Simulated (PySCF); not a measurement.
# CdH radical: EPR parameters, part 2 of 2

PySCF 2.14.0. Atoms count from 0. Earlier steps stand in the parts before.

## 5. EPR parameters: B3LYP/pcH-1 Cd:dyall-v2z (B3LYP), spin–orbit

The job: settings as JSON, then the geometry in Å.

```
{"job": {"kind": "hepr", "xc": "B3LYP", "basis": {"default": "pcH-1", "Cd": "dyall-v2z"}, "rel": "so"}, "charge": 0, "multiplicity": 2}
Cd     0.897439    -0.007408    -0.004466
H     -0.879933    -0.021411    -0.007696
```

With the program's defaults for keys left out, this is: B3LYP/pcH-1 Cd:dyall-v2z EPR parameters from three collinear SCF solutions, X2C with spin-orbit coupling, screened-nuclear two-electron part, Gaussian nuclei, gas phase.

The program printed:

```text
spin-free SCF
coarse grid: 10680 points
cycle   1  E = -5594.6153735894  dE = -2.319e-01  |g| = 2.069e-01  |ddm| = 9.427e-01
cycle   2  E = -5594.6099189924  dE =  5.455e-03  |g| = 2.896e-01  |ddm| = 5.117e-01
cycle   3  E = -5594.6285690394  dE = -1.865e-02  |g| = 1.845e-02  |ddm| = 1.991e-01
cycle   4  E = -5594.6286655835  dE = -9.654e-05  |g| = 1.133e-02  |ddm| = 3.297e-02
cycle   5  E = -5594.6287388058  dE = -7.322e-05  |g| = 3.104e-03  |ddm| = 1.973e-02
cycle   6  E = -5594.6287430359  dE = -4.230e-06  |g| = 1.231e-03  |ddm| = 3.289e-03
final grid: 19776 points
cycle   7  E = -5594.6283822619  dE = -4.310e-06  |g| = 1.837e-03  |ddm| = 2.149e-03
cycle   8  E = -5594.6283821267  dE =  1.352e-07  |g| = 2.208e-03  |ddm| = 1.922e-03
cycle   9  E = -5594.6283827945  dE = -6.678e-07  |g| = 2.227e-04  |ddm| = 9.983e-04
cycle  10  E = -5594.6283828173  dE = -2.282e-08  |g| = 8.546e-05  |ddm| = 3.121e-04
cycle  11  E = -5594.6283828221  dE = -4.728e-09  |g| = 2.832e-05  |ddm| = 1.332e-04
converged SCF energy = -5594.6283828221
two-component SCF, magnetisation along principal axis 1
cycle   1  E = -5594.1268944104  dE = -5.594e+03  |FDS-SDF| = 8.114e+01
cycle   2  E = -5595.2636187759  dE = -1.137e+00  |FDS-SDF| = 2.287e-01
cycle   3  E = -5595.2638751815  dE = -2.564e-04  |FDS-SDF| = 8.737e-03
cycle   4  E = -5595.2638775209  dE = -2.339e-06  |FDS-SDF| = 6.542e-03
cycle   5  E = -5595.2638794392  dE = -1.918e-06  |FDS-SDF| = 1.677e-03
cycle   6  E = -5595.2638797623  dE = -3.231e-07  |FDS-SDF| = 2.688e-04
cycle   7  E = -5595.2638798039  dE = -4.164e-08  |FDS-SDF| = 5.101e-05
cycle   8  E = -5595.2638798085  dE = -4.568e-09  |FDS-SDF| = 2.377e-05
converged, E = -5595.2638798085
two-component SCF, magnetisation along principal axis 2
cycle   1  E = -5594.1268944104  dE = -5.594e+03  |FDS-SDF| = 8.114e+01
cycle   2  E = -5595.2636188037  dE = -1.137e+00  |FDS-SDF| = 2.287e-01
cycle   3  E = -5595.2638751300  dE = -2.563e-04  |FDS-SDF| = 8.738e-03
cycle   4  E = -5595.2638774327  dE = -2.303e-06  |FDS-SDF| = 6.545e-03
cycle   5  E = -5595.2638793470  dE = -1.914e-06  |FDS-SDF| = 1.676e-03
cycle   6  E = -5595.2638796663  dE = -3.193e-07  |FDS-SDF| = 2.659e-04
cycle   7  E = -5595.2638797065  dE = -4.012e-08  |FDS-SDF| = 5.012e-05
cycle   8  E = -5595.2638797109  dE = -4.446e-09  |FDS-SDF| = 2.351e-05
converged, E = -5595.2638797109
two-component SCF, magnetisation along principal axis 3
cycle   1  E = -5594.1268944103  dE = -5.594e+03  |FDS-SDF| = 8.114e+01
cycle   2  E = -5595.2636188036  dE = -1.137e+00  |FDS-SDF| = 2.287e-01
cycle   3  E = -5595.2638751298  dE = -2.563e-04  |FDS-SDF| = 8.738e-03
cycle   4  E = -5595.2638774325  dE = -2.303e-06  |FDS-SDF| = 6.545e-03
cycle   5  E = -5595.2638793468  dE = -1.914e-06  |FDS-SDF| = 1.676e-03
cycle   6  E = -5595.2638796661  dE = -3.193e-07  |FDS-SDF| = 2.659e-04
cycle   7  E = -5595.2638797063  dE = -4.015e-08  |FDS-SDF| = 5.012e-05
cycle   8  E = -5595.2638797107  dE = -4.397e-09  |FDS-SDF| = 2.351e-05
converged, E = -5595.2638797107

g tensor 1.94704 1.94704 2.00087   isotropic 1.96498

Hyperfine (MHz)
atom isotope      a_iso        A1        A2        A3
  0  111Cd    -3571.06   -3869.67   -3421.76   -3421.76
  1     1H      591.89     589.30     593.19     593.19

Field gradients (au) and densities at the nuclei (bohr^-3)
atom        Vxx        Vyy        Vzz        centre      nuclear mean
  0 Cd     1.5059     1.5059    -3.0118     157310.189     153560.981
  1 H     -0.0355    -0.0355     0.0711          0.380          0.380
without picture change
  0 Cd                          -3.3268                    326829.630
```

Wall time 16 s (1 thread of Arm Neoverse V2, shared host); peak memory 0.53 GiB.

In short:

```
quantity   value
  g(iso)  1.9650
```

## 6. EPR parameters: BHandHLYP/pcH-1 Cd:dyall-v2z (BHandHLYP), spin–orbit

The job: settings as JSON, then the geometry in Å.

```
{"job": {"kind": "hepr", "xc": "BHandHLYP", "basis": {"default": "pcH-1", "Cd": "dyall-v2z"}, "rel": "so"}, "charge": 0, "multiplicity": 2}
Cd     0.897439    -0.007408    -0.004466
H     -0.879933    -0.021411    -0.007696
```

Level: BHandHLYP/pcH-1 Cd:dyall-v2z EPR parameters from three collinear SCF solutions, X2C with spin-orbit coupling, screened-nuclear two-electron part, Gaussian nuclei, gas phase.

The program printed:

```text
spin-free SCF
coarse grid: 10680 points
cycle   1  E = -5594.5221819393  dE = -2.405e-01  |g| = 1.615e-01  |ddm| = 9.126e-01
cycle   2  E = -5594.5275103539  dE = -5.328e-03  |g| = 1.450e-01  |ddm| = 3.497e-01
cycle   3  E = -5594.5313402225  dE = -3.830e-03  |g| = 2.805e-02  |ddm| = 7.545e-02
cycle   4  E = -5594.5316041087  dE = -2.639e-04  |g| = 8.298e-03  |ddm| = 3.762e-02
cycle   5  E = -5594.5316524281  dE = -4.832e-05  |g| = 2.592e-03  |ddm| = 1.940e-02
cycle   6  E = -5594.5316598629  dE = -7.435e-06  |g| = 1.119e-03  |ddm| = 8.327e-03
final grid: 19776 points
cycle   7  E = -5594.5314444357  dE = -2.092e-06  |g| = 1.359e-03  |ddm| = 1.928e-03
cycle   8  E = -5594.5314445179  dE = -8.215e-08  |g| = 1.470e-03  |ddm| = 1.327e-03
cycle   9  E = -5594.5314447987  dE = -2.808e-07  |g| = 1.056e-04  |ddm| = 5.888e-04
cycle  10  E = -5594.5314448252  dE = -2.656e-08  |g| = 5.991e-05  |ddm| = 3.571e-04
cycle  11  E = -5594.5314448367  dE = -1.148e-08  |g| = 3.707e-05  |ddm| = 2.503e-04
cycle  12  E = -5594.5314448410  dE = -4.331e-09  |g| = 9.539e-06  |ddm| = 2.480e-04
converged SCF energy = -5594.5314448410
two-component SCF, magnetisation along principal axis 1
cycle   1  E = -5594.0305745097  dE = -5.594e+03  |FDS-SDF| = 8.107e+01
cycle   2  E = -5595.1639609516  dE = -1.133e+00  |FDS-SDF| = 5.532e-01
cycle   3  E = -5595.1652739088  dE = -1.313e-03  |FDS-SDF| = 2.079e-02
cycle   4  E = -5595.1653045496  dE = -3.064e-05  |FDS-SDF| = 4.262e-03
cycle   5  E = -5595.1653095020  dE = -4.952e-06  |FDS-SDF| = 2.799e-03
cycle   6  E = -5595.1653115440  dE = -2.042e-06  |FDS-SDF| = 7.561e-04
cycle   7  E = -5595.1653127170  dE = -1.173e-06  |FDS-SDF| = 3.704e-04
cycle   8  E = -5595.1653130461  dE = -3.291e-07  |FDS-SDF| = 9.318e-05
cycle   9  E = -5595.1653130616  dE = -1.557e-08  |FDS-SDF| = 1.445e-05
converged, E = -5595.1653130616
two-component SCF, magnetisation along principal axis 2
cycle   1  E = -5594.0305745097  dE = -5.594e+03  |FDS-SDF| = 8.107e+01
cycle   2  E = -5595.1639599088  dE = -1.133e+00  |FDS-SDF| = 5.532e-01
cycle   3  E = -5595.1652712217  dE = -1.311e-03  |FDS-SDF| = 2.078e-02
cycle   4  E = -5595.1653006412  dE = -2.942e-05  |FDS-SDF| = 4.224e-03
cycle   5  E = -5595.1653049618  dE = -4.321e-06  |FDS-SDF| = 2.764e-03
cycle   6  E = -5595.1653066881  dE = -1.726e-06  |FDS-SDF| = 6.859e-04
cycle   7  E = -5595.1653075727  dE = -8.846e-07  |FDS-SDF| = 3.288e-04
cycle   8  E = -5595.1653078205  dE = -2.479e-07  |FDS-SDF| = 8.608e-05
cycle   9  E = -5595.1653078350  dE = -1.445e-08  |FDS-SDF| = 1.698e-05
converged, E = -5595.1653078350
two-component SCF, magnetisation along principal axis 3
cycle   1  E = -5594.0305745095  dE = -5.594e+03  |FDS-SDF| = 8.107e+01
cycle   2  E = -5595.1639599086  dE = -1.133e+00  |FDS-SDF| = 5.532e-01
cycle   3  E = -5595.1652712216  dE = -1.311e-03  |FDS-SDF| = 2.078e-02
cycle   4  E = -5595.1653006411  dE = -2.942e-05  |FDS-SDF| = 4.224e-03
cycle   5  E = -5595.1653049616  dE = -4.321e-06  |FDS-SDF| = 2.764e-03
cycle   6  E = -5595.1653066880  dE = -1.726e-06  |FDS-SDF| = 6.859e-04
cycle   7  E = -5595.1653075725  dE = -8.846e-07  |FDS-SDF| = 3.288e-04
cycle   8  E = -5595.1653078203  dE = -2.478e-07  |FDS-SDF| = 8.608e-05
cycle   9  E = -5595.1653078348  dE = -1.450e-08  |FDS-SDF| = 1.698e-05
converged, E = -5595.1653078348

g tensor 1.95009 1.95009 2.00082   isotropic 1.96700

Hyperfine (MHz)
atom isotope      a_iso        A1        A2        A3
  0  111Cd    -3751.00   -4030.80   -3611.11   -3611.11
  1     1H      565.41     562.88     566.68     566.68

Field gradients (au) and densities at the nuclei (bohr^-3)
atom        Vxx        Vyy        Vzz        centre      nuclear mean
  0 Cd     1.7298     1.7298    -3.4596     157177.718     153433.004
  1 H     -0.0360    -0.0360     0.0720          0.373          0.373
without picture change
  0 Cd                          -3.8122                    326532.414
```

Wall time 18 s (1 thread of Arm Neoverse V2, shared host); peak memory 0.53 GiB.

From this job:

```
quantity   value
  g(iso)  1.9670
```

## 7. Summary of results

The summary covers parts 1 to 2.

```
                                                             quantity                               value
                                                          point group                               Cinfv
                                 rotational constants (main isotopes)                  160.13, 160.13 GHz
          g(iso) (step 3, BP86/pcH-1 Cd:dyall-v2z (BP86), spin–orbit)                              1.9633
          a(iso) (step 3, BP86/pcH-1 Cd:dyall-v2z (BP86), spin–orbit)  111Cd Cd0 -3517.6, 1H H1 546.2 MHz
                                surface potential, least and greatest                  -0.51 V and 1.04 V
            g(iso) (step 4, PBE/pcH-1 Cd:dyall-v2z (PBE), spin–orbit)                              1.9640
            a(iso) (step 4, PBE/pcH-1 Cd:dyall-v2z (PBE), spin–orbit)  111Cd Cd0 -3437.9, 1H H1 543.6 MHz
        g(iso) (step 5, B3LYP/pcH-1 Cd:dyall-v2z (B3LYP), spin–orbit)                              1.9650
        a(iso) (step 5, B3LYP/pcH-1 Cd:dyall-v2z (B3LYP), spin–orbit)  111Cd Cd0 -3571.1, 1H H1 591.9 MHz
g(iso) (step 6, BHandHLYP/pcH-1 Cd:dyall-v2z (BHandHLYP), spin–orbit)                              1.9670
a(iso) (step 6, BHandHLYP/pcH-1 Cd:dyall-v2z (BHandHLYP), spin–orbit)  111Cd Cd0 -3751.0, 1H H1 565.4 MHz
```

In words: Relaxing lowered the energy by 0.179 eV in 4 steps; the close pair that moved most is Cd0–H1, from 2.057 to 1.777 Å.

Measured a(iso) of 111Cd: -3766 MHz (gas; Aldegunde, Hutson, Hyperfine structure of 2Sigma molecules containing alkaline-earth atoms, arXiv:1711.09467); step 3, BP86/pcH-1 Cd:dyall-v2z (BP86), spin–orbit gives -3518 MHz.

Measured a(iso) of 111Cd: -3766 MHz (gas; Aldegunde, Hutson, Hyperfine structure of 2Sigma molecules containing alkaline-earth atoms, arXiv:1711.09467); step 4, PBE/pcH-1 Cd:dyall-v2z (PBE), spin–orbit gives -3438 MHz.

Measured a(iso) of 111Cd: -3766 MHz (gas; Aldegunde, Hutson, Hyperfine structure of 2Sigma molecules containing alkaline-earth atoms, arXiv:1711.09467); step 5, B3LYP/pcH-1 Cd:dyall-v2z (B3LYP), spin–orbit gives -3571 MHz.

Measured a(iso) of 111Cd: -3766 MHz (gas; Aldegunde, Hutson, Hyperfine structure of 2Sigma molecules containing alkaline-earth atoms, arXiv:1711.09467); step 6, BHandHLYP/pcH-1 Cd:dyall-v2z (BHandHLYP), spin–orbit gives -3751 MHz.
